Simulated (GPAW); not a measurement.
# GaSb3 (Fm-3m) in GPAW: a series of runs, part 2 of 2

GPAW 26.7.0. The steps go on from the part before.

### Step 4. Relaxation of cell and atoms, PBEsol, target pressure 5 GPa, at which the enthalpy is minimised

Input file run.py:

```python
from ase import Atoms
from ase.filters import FrechetCellFilter
from ase.io import write
from ase.optimize import BFGS
from ase.units import GPa
from gpaw import GPAW, PW, setup_paths

setup_paths.insert(0, '.')

atoms = Atoms(['Sb', 'Sb', 'Sb', 'Ga'],
              cell=[[0.0, 3.730595, 3.730595],
                    [3.730595, 0.0, 3.730595],
                    [3.730595, 3.730595, 0.0]],
              scaled_positions=[[0.5, 0.5, 0.5],
                                [0.75, 0.75, 0.75],
                                [0.25, 0.25, 0.25],
                                [0.0, 0.0, 0.0]],
              pbc=True)

calc = GPAW(mode=PW(600),
            xc='PBEsol',
            kpts={'size': (6, 6, 6), 'gamma': True},
            occupations={'name': 'fermi-dirac', 'width': 0.05},
            nbands=38,
            convergence={'density': 1e-05, 'forces': 0.0001},
            maxiter=150,
            txt='gpaw.txt')
atoms.calc = calc
opt = BFGS(FrechetCellFilter(atoms, scalar_pressure=5 * GPa), trajectory='relax.traj', logfile='-')
done = opt.run(fmax=0.02, steps=60)
calc.write('gs.gpw')
write('result.traj', atoms)
print('Converged:', done)
print('Cell:', atoms.cell.cellpar().round(4))
print('Volume:', round(atoms.get_volume(), 4))
print(atoms.get_scaled_positions().round(5))
```

Potentials or basis: PAW data sets generated in the run's folder for this functional, pw.

Run with:

```
$ gpaw-setup -f PBEsol Ga Sb
$ OMP_NUM_THREADS=1 python run.py
```

gpaw.txt:

```text
__  _  _
 | _ |_)|_||  |
 |__||  | ||/\| - 26.7.0

Input parameters:
  mode=PW(ecut=600.0),
  convergence={'density': 1e-05, 'forces': 0.0001},
  kpts=MonkhorstPack(size=(6, 6, 6), gamma=True),
  maxiter=150,
  nbands=38,
  occupations=Occupations(name='fermi-dirac', width=0.05),
  xc=XC(name='PBEsol')

Diagonalizing LCAO Hamiltonian
Converting LCAO to pw mode

                         Sb

                   Sb

             Sb

       Ga

Atoms  # Å, Bohr magnetons
|   | symbol |        x |        y |        z |    initial magnetic moments |
|---|--------|----------|----------|----------|-----------------------------|
| 0 |     Sb | 3.730595 | 3.730595 | 3.730595 | ( 0.0000,  0.0000,  0.0000) |
| 1 |     Sb | 5.595892 | 5.595892 | 5.595892 | ( 0.0000,  0.0000,  0.0000) |
| 2 |     Sb | 1.865298 | 1.865298 | 1.865298 | ( 0.0000,  0.0000,  0.0000) |
| 3 |     Ga | 0.000000 | 0.000000 | 0.000000 | ( 0.0000,  0.0000,  0.0000) |

Unit cell  # Å
| periodic |        x |        y |        z |  lengths |    angles |
|----------|----------|----------|----------|----------|-----------|
|      yes | 0.000000 | 3.730595 | 3.730595 | 5.275858 | 60.000000 |
|      yes | 3.730595 | 0.000000 | 3.730595 | 5.275858 | 60.000000 |
|      yes | 3.730595 | 3.730595 | 0.000000 | 5.275858 | 60.000000 |

Number of symmetries: 48
Symmetry operations  # r_c * U_cc + t_c -> r_c
|    | kind |            matrix            |
|----|------|------------------------------|
|  0 |  σ   |  1, 0, 0,  1, 0,-1,  1,-1, 0 |
|  1 |  C2  |  1, 0, 0,  1,-1, 0,  1, 0,-1 |
|  2 |  E   |  1, 0, 0,  0, 1, 0,  0, 0, 1 |
|  3 |  σ   |  1, 0, 0,  0, 0, 1,  0, 1, 0 |
|  4 |  C4  |  1, 0,-1,  1, 0, 0,  1,-1, 0 |
|  5 |  S6  |  1, 0,-1,  1,-1, 0,  1, 0, 0 |
|  6 |  σ   |  1, 0,-1,  0, 1,-1,  0, 0,-1 |
|  7 |  C3  |  1, 0,-1,  0, 0,-1,  0, 1,-1 |
|  8 |  S6  |  1,-1, 0,  1, 0, 0,  1, 0,-1 |
[... 256 lines left out ...]
       Ga

Atoms  # Å, Bohr magnetons
|   | symbol |        x |         y |        z |    initial magnetic moments |
[... 573 lines left out ...]
| 2 |     Sb | 1.782518 | 1.782518 | 1.782518 | ( 0.0000,  0.0000,  0.0000) |
| 3 |     Ga | 0.000000 | 0.000000 | 0.000000 | ( 0.0000,  0.0000,  0.0000) |

Unit cell  # Å
| periodic |        x |        y |         z |  lengths |    angles |
|----------|----------|----------|-----------|----------|-----------|
|      yes | 0.000000 | 3.565035 |  3.565035 | 5.041722 | 60.000000 |
|      yes | 3.565035 | 0.000000 |  3.565035 | 5.041722 | 60.000000 |
|      yes | 3.565035 | 3.565035 | -0.000000 | 5.041722 | 60.000000 |

Number of symmetries: 48
Symmetry operations  # r_c * U_cc + t_c -> r_c
|    | kind |            matrix            |
|----|------|------------------------------|
|  0 |  σ   |  1, 0, 0,  1, 0,-1,  1,-1, 0 |
|  1 |  C2  |  1, 0, 0,  1,-1, 0,  1, 0,-1 |
|  2 |  E   |  1, 0, 0,  0, 1, 0,  0, 0, 1 |
|  3 |  σ   |  1, 0, 0,  0, 0, 1,  0, 1, 0 |
|  4 |  C4  |  1, 0,-1,  1, 0, 0,  1,-1, 0 |
|  5 |  S6  |  1, 0,-1,  1,-1, 0,  1, 0, 0 |
|  6 |  σ   |  1, 0,-1,  0, 1,-1,  0, 0,-1 |
|  7 |  C3  |  1, 0,-1,  0, 0,-1,  0, 1,-1 |
|  8 |  S6  |  1,-1, 0,  1, 0, 0,  1, 0,-1 |
[... 232 lines left out ...]
Stress tensor  # eV/Ang^3
|         x |         y |         z |
|-----------|-----------|-----------|
| -0.028597 | -0.000000 |  0.000000 |
| -0.000000 | -0.028597 |  0.000000 |
|  0.000000 |  0.000000 | -0.028597 |

Forces  # eV/Ang
|       x |        y |        z |
|---------|----------|----------|
| 0.00000 | -0.00000 | -0.00000 |  # Sb   0
| 0.00000 |  0.00000 | -0.00000 |  # Sb   1
| 0.00000 | -0.00000 | -0.00000 |  # Sb   2
| 0.00000 |  0.00000 | -0.00000 |  # Ga   3

Interpolating wave functions to new cell
[... 9 lines left out ...]
Atoms  # Å, Bohr magnetons
|   | symbol |        x |        y |        z |    initial magnetic moments |
|---|--------|----------|----------|----------|-----------------------------|
| 0 |     Sb | 3.559526 | 3.559526 | 3.559526 | ( 0.0000,  0.0000,  0.0000) |
| 1 |     Sb | 5.339289 | 5.339289 | 5.339289 | ( 0.0000,  0.0000,  0.0000) |
| 2 |     Sb | 1.779763 | 1.779763 | 1.779763 | ( 0.0000,  0.0000,  0.0000) |
| 3 |     Ga | 0.000000 | 0.000000 | 0.000000 | ( 0.0000,  0.0000,  0.0000) |

Unit cell  # Å
| periodic |        x |         y |         z |  lengths |    angles |
|----------|----------|-----------|-----------|----------|-----------|
|      yes | 0.000000 |  3.559526 |  3.559526 | 5.033930 | 60.000000 |
|      yes | 3.559526 | -0.000000 |  3.559526 | 5.033930 | 60.000000 |
|      yes | 3.559526 |  3.559526 | -0.000000 | 5.033930 | 60.000000 |

Number of symmetries: 48
Symmetry operations  # r_c * U_cc + t_c -> r_c
|    | kind |            matrix            |
|----|------|------------------------------|
|  0 |  σ   |  1, 0, 0,  1, 0,-1,  1,-1, 0 |
|  1 |  C2  |  1, 0, 0,  1,-1, 0,  1, 0,-1 |
|  2 |  E   |  1, 0, 0,  0, 1, 0,  0, 0, 1 |
|  3 |  σ   |  1, 0, 0,  0, 0, 1,  0, 1, 0 |
|  4 |  C4  |  1, 0,-1,  1, 0, 0,  1,-1, 0 |
|  5 |  S6  |  1, 0,-1,  1,-1, 0,  1, 0, 0 |
|  6 |  σ   |  1, 0,-1,  0, 1,-1,  0, 0,-1 |
|  7 |  C3  |  1, 0,-1,  0, 0,-1,  0, 1,-1 |
|  8 |  S6  |  1,-1, 0,  1, 0, 0,  1, 0,-1 |
[... 230 lines left out ...]
Stress tensor  # eV/Ang^3
|         x |         y |         z |
|-----------|-----------|-----------|
| -0.031148 | -0.000000 | -0.000000 |
| -0.000000 | -0.031148 |  0.000000 |
| -0.000000 |  0.000000 | -0.031148 |

Forces  # eV/Ang
|        x |        y |       z |
|----------|----------|---------|
|  0.00000 | -0.00000 | 0.00000 |  # Sb   0
|  0.00000 |  0.00000 | 0.00000 |  # Sb   1
| -0.00000 | -0.00000 | 0.00000 |  # Sb   2
|  0.00000 |  0.00000 | 0.00000 |  # Ga   3

# Writing to gs.gpw (mode='')
```

Hardware: 1 thread of Arm Neoverse V2, shared host.

What came out:

```yaml
Free_energy: -17.0536 eV
Relaxed_volume: 22.55 Å³/atom
Relaxed_cell: a = 5.034 Å, b = 5.034 Å, c = 5.034 Å, α = 60.00°, β = 60.00°, γ = 60.00°
Space_group_after_relaxing_to_0.05_Å: Fm-3m (No. 225)
Energy_change_on_relaxing_the_enthalpy_is_what_falls: -1.6 meV/atom
Ionic_steps: 5
Pressure_after_relaxing: 5.0 GPa
Band_gap_on_the_k_mesh: none (metal or under the smearing width)
```

The path:
```
step  energy change (eV)  largest force (eV/Å)  pressure (GPa)  volume (Å³)
   1              0.0000                0.0000           -3.76       103.84
   2             -0.0332                0.0000           -3.12       102.27
   3              0.0772                0.0000            7.26        88.03
   4             -0.0189                0.0000            4.58        90.62
   5             -0.0062                0.0000            4.99        90.20
```

Final structure:
```
CELL_PARAMETERS angstrom
0.00000 3.55953 3.55953
3.55953 0.00000 3.55953
3.55953 3.55953 0.00000
ATOMIC_POSITIONS crystal
Sb 0.50000 0.50000 0.50000
Sb 0.75000 0.75000 0.75000
Sb 0.25000 0.25000 0.25000
Ga 0.00000 0.00000 0.00000
```

Levels at points of the mesh, in eV from the Fermi level:
| k point | band 22 | band 23 | band 24 | band 25 | band 26 | band 27 |
| --- | --- | --- | --- | --- | --- | --- |
| (0.00, 0.00, 0.00) | -2.90 | -2.90 | -2.90 | -2.64 | -1.07 | -1.07 |
| (0.50, 0.50, 0.00) | 1.06 | 1.15 | 1.15 | 1.47 | 2.00 | 2.00 |
| (0.50, 0.50, 0.50) | -3.22 | -3.22 | -0.16 | 0.18 | 2.15 | 2.15 |

Caveat: the real-space grid changes only in steps as the cell moves.

### Step 5. Relaxation of cell and atoms, PBEsol, target pressure 10 GPa, at which the enthalpy is minimised

run.py: that of step 4 with these lines changed.

```diff
@@ -28,3 +28,3 @@
 atoms.calc = calc
-opt = BFGS(FrechetCellFilter(atoms, scalar_pressure=5 * GPa), trajectory='relax.traj', logfile='-')
+opt = BFGS(FrechetCellFilter(atoms, scalar_pressure=10 * GPa), trajectory='relax.traj', logfile='-')
 done = opt.run(fmax=0.02, steps=60)
```

Run with:

```
$ gpaw-setup -f PBEsol Ga Sb
$ OMP_NUM_THREADS=1 python run.py
```

The run converged. Its results:

```yaml
Free_energy: -16.8448 eV
Relaxed_volume: 21.42 Å³/atom
Relaxed_cell: a = 4.949 Å, b = 4.949 Å, c = 4.949 Å, α = 60.00°, β = 60.00°, γ = 60.00°
Space_group_after_relaxing_to_0.05_Å: Fm-3m (No. 225)
Energy_change_on_relaxing_the_enthalpy_is_what_falls: +50.7 meV/atom
Ionic_steps: 5
Pressure_after_relaxing: 10.0 GPa
Band_gap_on_the_k_mesh: none (metal or under the smearing width)
```

The path:
```csv
step,energy change (eV),largest force (eV/Å),pressure (GPa),volume (Å³)
1,0.0000,0.0000,-3.76,103.84
2,-0.0493,0.0000,-2.73,101.39
3,0.1139,0.0000,8.12,87.27
4,0.2228,0.0000,10.39,85.38
5,0.2028,0.0000,9.99,85.69
```

Final structure:
```cif
data_structure
_symmetry_space_group_name_H-M 'P 1'
_symmetry_Int_Tables_number 1
_cell_length_a 4.9487
_cell_length_b 4.9487
_cell_length_c 4.9487
_cell_angle_alpha 60.000
_cell_angle_beta 60.000
_cell_angle_gamma 60.000
_cell_volume 85.69
loop_
_atom_site_label
_atom_site_type_symbol
_atom_site_fract_x
_atom_site_fract_y
_atom_site_fract_z
_atom_site_occupancy
Sb1 Sb 0.50000 0.50000 0.50000 1
Sb2 Sb 0.75000 0.75000 0.75000 1
Sb3 Sb 0.25000 0.25000 0.25000 1
Ga1 Ga 0.00000 0.00000 0.00000 1
```

Levels at points of the mesh, in eV from the Fermi level:
```csv
k point,band 21,band 22,band 23,band 24,band 25,band 26,band 27,band 28
"(0.00, 0.00, 0.00)",-3.29,-3.05,-3.05,-3.05,-2.36,-1.15,-1.15,-1.15
"(0.50, 0.50, 0.00)",-6.41,1.26,1.26,1.32,1.75,2.10,2.10,2.59
"(0.50, 0.50, 0.50)",-4.42,-3.40,-3.40,0.00,0.35,2.24,2.24,3.01
```

Caveat: the real-space grid changes only in steps as the cell moves; the volume moved by over 15 % at a fixed basis, so the end points are rough. The run has no spin-orbit coupling, so splittings on Sb are missing.

### Step 6. The runs side by side

```tsv
cell	target pressure	gap on the mesh (eV)	pressure (GPa)
relaxed	-	none	-0.1
relaxed to 2 GPa	2 GPa	none	2.0
relaxed to 5 GPa	5 GPa	none	5.0
relaxed to 10 GPa	10 GPa	none	10.0
```

Alike in all rows: task relaxation of cell and atoms; level PBEsol; potentials or basis PAW data sets generated in the run's folder for this functional, pw; no spin polarisation; k mesh 6 × 6 × 6; cutoff (eV) 600; smearing fermi-dirac 0.05 eV.

Caveats: the real-space grid changes only in steps as the cell moves; the volume moved by over 15 % at a fixed basis, so the end points are rough (some runs).

Absolute energies hang on the potentials; compare differences alone.
